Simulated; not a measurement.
# C2H10AlAsO: one molecule under many settings, part 2 of 2

Gaussian basis; the settings change from run to run. The steps go on from the part before.

### Step 7. r2SCAN50/def2-SVPD

Options: unrestricted orbitals, high accuracy.

File in.yaml:

```yaml
crystal:
  periodic: [false, false, false]
  atoms:
    - {symbol: C, position_ang: [-1.725934, -0.241420, 1.110163]}
    - {symbol: Al, position_ang: [0.085421, -0.589929, 0.434367]}
    - {symbol: C, position_ang: [1.675260, 0.238348, 1.221036]}
    - {symbol: O, position_ang: [0.384673, -2.050031, -0.436056]}
    - {symbol: As, position_ang: [0.024120, 0.892319, -1.882021]}
    - {symbol: H, position_ang: [-1.902221, -0.786353, 2.044587]}
    - {symbol: H, position_ang: [-1.881632, 0.819364, 1.332658]}
    - {symbol: H, position_ang: [-2.510036, -0.549307, 0.411197]}
    - {symbol: H, position_ang: [2.564574, 0.088880, 0.601665]}
    - {symbol: H, position_ang: [1.893545, -0.202225, 2.200332]}
    - {symbol: H, position_ang: [1.552539, 1.314573, 1.380091]}
    - {symbol: H, position_ang: [-0.322968, -2.656997, -0.644928]}
    - {symbol: H, position_ang: [1.260669, 0.792500, -2.741808]}
    - {symbol: H, position_ang: [-0.955216, 0.494436, -2.961345]}
    - {symbol: H, position_ang: [-0.164593, 2.384943, -2.040639]}
basis:
  gaussian: {orbitals: def2-SVPD}
magnetization: {spin_polarized: true, initial_magnetization: 0}
hamiltonian: {xc: {name: r2SCAN50}}
accuracy: high
```

Run with:

```
> dft run in.yaml --threads 4 --pin off --events-out ev --progress --plain --max-ram 11315MiB
```

The program printed (excerpt; [...] marks lines left out):

```text
Functional definition: r2SCAN50
  name "r2SCAN50"
  cite "Bursch, Neugebauer, Ehlert & Grimme, J. Chem. Phys. 156, 134105 (2022) doi:10.1063/5.0086040"
  cite "Furness, Kaplan, Ning, Perdew & Sun, J. Phys. Chem. Lett. 11, 8208 (2020) doi:10.1021/acs.jpclett.0c02405"
  cite "Furness, Kaplan, Ning, Perdew & Sun, J. Phys. Chem. Lett. 11, 9248 (2020) doi:10.1021/acs.jpclett.0c03077"
  parent r2scan
[...]
4089 factors; integrals over basis functions are off by at most 8.9e-9 eV
[...]
mean field -71706.81043556 eV, -2635.1766788849 hartree, gradient 6.8e-8 eV, S^2 0.000000; 0 other end points of the search recorded, 0 dependent functions left out
reference -71706.81043879 eV, -2635.1766790039 hartree; 38, 38 occupied and 167, 167 virtual orbitals, 4089 factors
Total energy: -71706.81043879 eV, -2635.1766790039 hartree
```

Run time: 42 s. Hardware: 4 threads of Arm Neoverse V2, shared host; peak memory 2.1 GiB.

⟨S²⟩ 0.000.

### Step 8. r2SCAN/def2-SVP

Options: D3(BJ) dispersion.

in.yaml: that of step 7 with these lines changed.

```diff
@@ -19,5 +19,4 @@
 basis:
-  gaussian: {orbitals: def2-SVPD}
-magnetization: {spin_polarized: true, initial_magnetization: 0}
-hamiltonian: {xc: {name: r2SCAN50}}
-accuracy: high
+  gaussian: {orbitals: def2-SVP}
+hamiltonian: {xc: {name: r2SCAN}, dispersion: d3bj}
+output: {forces: true}
```

The command is unchanged.

The program printed (excerpt; [...] marks lines left out):

```text
Warning: the engine holds no damping parameters fitted to this dispersion correction and functional, so the run takes those fitted to r2scan beside the three-body term, which d3bj leaves out (hamiltonian.dispersion, under Limitations)
Functional definition: r2SCAN
  name "r2SCAN"
  cite "Furness, Kaplan, Ning, Perdew & Sun, J. Phys. Chem. Lett. 11, 8208 (2020) doi:10.1021/acs.jpclett.0c02405"
  cite "Furness, Kaplan, Ning, Perdew & Sun, J. Phys. Chem. Lett. 11, 9248 (2020) doi:10.1021/acs.jpclett.0c03077"
  parent r2scan
[...]
1595 factors; their error is unknown
[...]
mean field -71708.11264495 eV, -2635.2245341973 hartree, gradient 3.2e-5 eV, S^2 0.000000; 0 other end points of the search recorded, 0 dependent functions left out
[...]
reference -71708.11265799 eV, -2635.2245346767 hartree; 38, 38 occupied and 104, 104 virtual orbitals, 1595 factors
Total energy: -71708.21249549 eV, -2635.2282036370 hartree
[...]
Atom 4 at     0.024120     0.892319    -1.882021 Å, force    -0.004201    -0.029959     0.149940 eV/Å
Atom 5 at    -1.902221    -0.786353     2.044587 Å, force    -0.064728    -0.145010     0.265662 eV/Å
Atom 6 at    -1.881632     0.819364     1.332658 Å, force    -0.066333     0.297230     0.076494 eV/Å
Atom 7 at    -2.510036    -0.549307     0.411197 Å, force    -0.253560    -0.084862    -0.179833 eV/Å
Atom 8 at     2.564574     0.088880     0.601665 Å, force     0.264130    -0.043405    -0.167203 eV/Å
Atom 9 at     1.893545    -0.202225     2.200332 Å, force     0.064541    -0.117084     0.275872 eV/Å
Atom 10 at     1.552539     1.314573     1.380091 Å, force    -0.008323     0.309723     0.067624 eV/Å
Atom 11 at    -0.322968    -2.656997    -0.644928 Å, force    -0.207266    -0.252878    -0.094636 eV/Å
Atom 12 at     1.260669     0.792500    -2.741808 Å, force     0.023398    -0.003380    -0.034686 eV/Å
Atom 13 at    -0.955216     0.494436    -2.961345 Å, force    -0.017234    -0.005492    -0.047140 eV/Å
Atom 14 at    -0.164593     2.384943    -2.040639 Å, force    -0.003280     0.053087    -0.036348 eV/Å
Dipole moment:    -0.269646     0.310309    -0.506755 e Å
```

It took 4.1 s on 4 threads of Arm Neoverse V2, shared host.

Largest force 0.360 eV/Å, dipole 3.13 D.

### Step 9. RPA/def2-TZVP

Set apart from the defaults: charge +1, multiplicity 2, finite nuclei.

in.yaml: that of step 8 with these lines changed.

```diff
@@ -19,4 +19,6 @@
 basis:
-  gaussian: {orbitals: def2-SVP}
-hamiltonian: {xc: {name: r2SCAN}, dispersion: d3bj}
-output: {forces: true}
+  gaussian: {orbitals: def2-TZVP, nuclear_model: gaussian}
+total_charge: 1
+magnetization: {spin_polarized: true, initial_magnetization: 1}
+hamiltonian: {xc: {name: HF}}
+correlation: {method: rpa}
```

Launched as before.

The program printed:

```text
Functional definition: HF
  name "HF"
  cite "Fock, Z. Phys. 61, 126 (1930) doi:10.1007/BF01340294"
  parent pbe
  exchange = exact_x
  correlation = 0
1641 factors; integrals over basis functions are off by at most 1.2e-3 eV
mean field evaluation 1: about -71618.3870 eV, gradient 4.8e1 eV
mean field evaluation 2: about -71618.3969 eV, gradient 4.8e1 eV
mean field evaluation 4: about -71628.3887 eV, gradient 5.9e0 eV
mean field evaluation 8: about -71628.6498 eV, gradient 6.6e-1 eV
mean field evaluation 16: about -71629.7456 eV, gradient 6.0e-2 eV
mean field evaluation 32: about -71628.0866 eV, gradient 1.0e1 eV
mean field -71629.74563637 eV, -2632.3445997511 hartree, gradient 2.1e-6 eV, S^2 0.774832; 6 other end points of the search recorded, 0 dependent functions left out
17 core orbitals not correlated: weight in the atoms' cores, before any rotation towards them, 1.000 or more for the frozen orbitals, at most 0.000 for the correlated occupied ones
reference -71629.74563637 eV, -2632.3445997511 hartree; 21, 20 occupied and 200, 201 virtual orbitals, 1641 factors
Total energy: -71659.65059485 eV, -2633.4435867052 hartree
```

Wall time 33 s (4 threads of Arm Neoverse V2, shared host); peak memory 0.87 GiB.

⟨S²⟩ 0.775.

### Step 10. r2SCANh/cc-pVDZ

Set apart from the defaults: multiplicity 3, restricted open-shell orbitals, atoms shaken by 0.08 Å, D4 dispersion.

File in.yaml:

```yaml
crystal:
  periodic: [false, false, false]
  atoms:
    - {symbol: C, position_ang: [-1.673548, -0.206938, 1.134655]}
    - {symbol: Al, position_ang: [0.146775, -0.515215, 0.505840]}
    - {symbol: C, position_ang: [1.672030, 0.178170, 1.246338]}
    - {symbol: O, position_ang: [0.412133, -2.058753, -0.430183]}
    - {symbol: As, position_ang: [0.062148, 0.927312, -1.768563]}
    - {symbol: H, position_ang: [-1.871096, -0.838740, 2.009404]}
    - {symbol: H, position_ang: [-2.082598, 0.836698, 1.363512]}
    - {symbol: H, position_ang: [-2.553612, -0.682156, 0.430918]}
    - {symbol: H, position_ang: [2.614989, 0.093993, 0.588478]}
    - {symbol: H, position_ang: [1.824438, -0.127997, 2.386368]}
    - {symbol: H, position_ang: [1.612907, 1.333885, 1.451951]}
    - {symbol: H, position_ang: [-0.144577, -2.777540, -0.596504]}
    - {symbol: H, position_ang: [1.313269, 0.781821, -2.706531]}
    - {symbol: H, position_ang: [-0.840699, 0.546628, -2.939894]}
    - {symbol: H, position_ang: [-0.132644, 2.432418, -2.116201]}
basis:
  gaussian: {orbitals: cc-pVDZ}
magnetization: {spin_polarized: false, initial_magnetization: 2}
hamiltonian: {xc: {name: r2SCANh}, dispersion: d4}
output: {forces: true}
```

Same command.

The program printed (excerpt; [...] marks lines left out):

```text
Functional definition: r2SCANh
  name "r2SCANh"
  cite "Bursch, Neugebauer, Ehlert & Grimme, J. Chem. Phys. 156, 134105 (2022) doi:10.1063/5.0086040"
  cite "Furness, Kaplan, Ning, Perdew & Sun, J. Phys. Chem. Lett. 11, 8208 (2020) doi:10.1021/acs.jpclett.0c02405"
  cite "Furness, Kaplan, Ning, Perdew & Sun, J. Phys. Chem. Lett. 11, 9248 (2020) doi:10.1021/acs.jpclett.0c03077"
  parent r2scan
[...]
1331 factors; integrals over basis functions are off by at most 1.3e-3 eV
[...]
mean field -71712.70720154 eV, -2635.3933810377 hartree, gradient 7.1e-6 eV, S^2 2.000000; 10 other end points of the search recorded, 0 dependent functions left out
[...]
reference -71712.70721738 eV, -2635.3933816200 hartree; 39, 37 occupied and 98, 100 virtual orbitals, 1331 factors
Total energy: -71712.79866528 eV, -2635.3967422683 hartree
[...]
Atom 5 at    -1.871096    -0.838740     2.009404 Å, force     0.274980     0.016485     0.628150 eV/Å
Atom 6 at    -2.082598     0.836698     1.363512 Å, force     0.809407    -1.135328    -0.167435 eV/Å
Atom 7 at    -2.553612    -0.682156     0.430918 Å, force     2.168064     1.147583     1.098278 eV/Å
Atom 8 at     2.614989     0.093993     0.588478 Å, force    -1.061559    -0.295710     1.268720 eV/Å
Atom 9 at     1.824438    -0.127997     2.386368 Å, force     0.046993    -0.088381    -2.292759 eV/Å
Atom 10 at     1.612907     1.333885     1.451951 Å, force    -0.226348    -1.719286    -0.694808 eV/Å
Atom 11 at    -0.144577    -2.777540    -0.596504 Å, force    -1.727259    -1.825909    -0.508469 eV/Å
Atom 12 at     1.313269     0.781821    -2.706531 Å, force    -0.229200     0.070674     1.084541 eV/Å
Atom 13 at    -0.840699     0.546628    -2.939894 Å, force    -0.498396    -0.260943     0.598357 eV/Å
Atom 14 at    -0.132644     2.432418    -2.116201 Å, force    -0.316748     2.982918    -0.754953 eV/Å
Dipole moment:    -0.122088    -0.333254     0.206030 e Å
```

It took 42 s on 4 threads of Arm Neoverse V2, shared host; peak memory 0.62 GiB.

Largest force 5.177 eV/Å, dipole 1.97 D.

### Step 11. The runs in one table

| level | charge | multiplicity | geometry | functions | energy (eV) | time |
| --- | --- | --- | --- | --- | --- | --- |
| wB97M-V/cc-pVDZ | 0 | 1 | relaxed | 137 | -71716.957 | 54 s |
| revPBE/aug-pcseg-2 | 0 | 1 | relaxed | 477 | -71720.146 | 23 s |
| LC-wPBE/x2c-TZVPPall | 1 | 2 | relaxed | 323 | -72397.095 | 53 s |
| SVWN5/aug-pcseg-2 | 0 | 1 | relaxed, point charge | 477 | -71574.416 | 7 s |
| BHLYP/cc-pVDZ | 0 | 1 | scaled | 137 | -71720.101 | 3.4 s |
| r2SCAN50/def2-SVPD | 0 | 1 | relaxed | 205 | -71706.810 | 42 s |
| r2SCAN/def2-SVP | 0 | 1 | relaxed | 142 | -71708.212 | 4.1 s |
| RPA/def2-TZVP | 1 | 2 | relaxed | 238 | -71659.651 | 33 s |
| r2SCANh/cc-pVDZ | 0 | 3 | shaken | 137 | -71712.799 | 42 s |

### Step 12. What came out

What follows sums up all 2 parts.

| quantity | value |
| --- | --- |
| runs | 9 |
| quickest | BHLYP/cc-pVDZ, 3.4 s |
| slowest | wB97M-V/cc-pVDZ, 54 s |
| spread of total energies, same state and geometry | 13.3 eV |
| dipole, same state and geometry | 2.88 to 3.13 D |

Run time spans a factor of 16, from BHLYP/cc-pVDZ to wB97M-V/cc-pVDZ. The jobs differ in tasks and options as well as level. The totals spread over 13 eV; they can't be compared across methods or bases. At the PBE0-D4/def2-TZVP geometry and in the same state, the sound runs without point charges leave forces up to 0.55 eV/Å (revPBE/aug-pcseg-2), against 2.4 eV/Å where the atoms were moved.
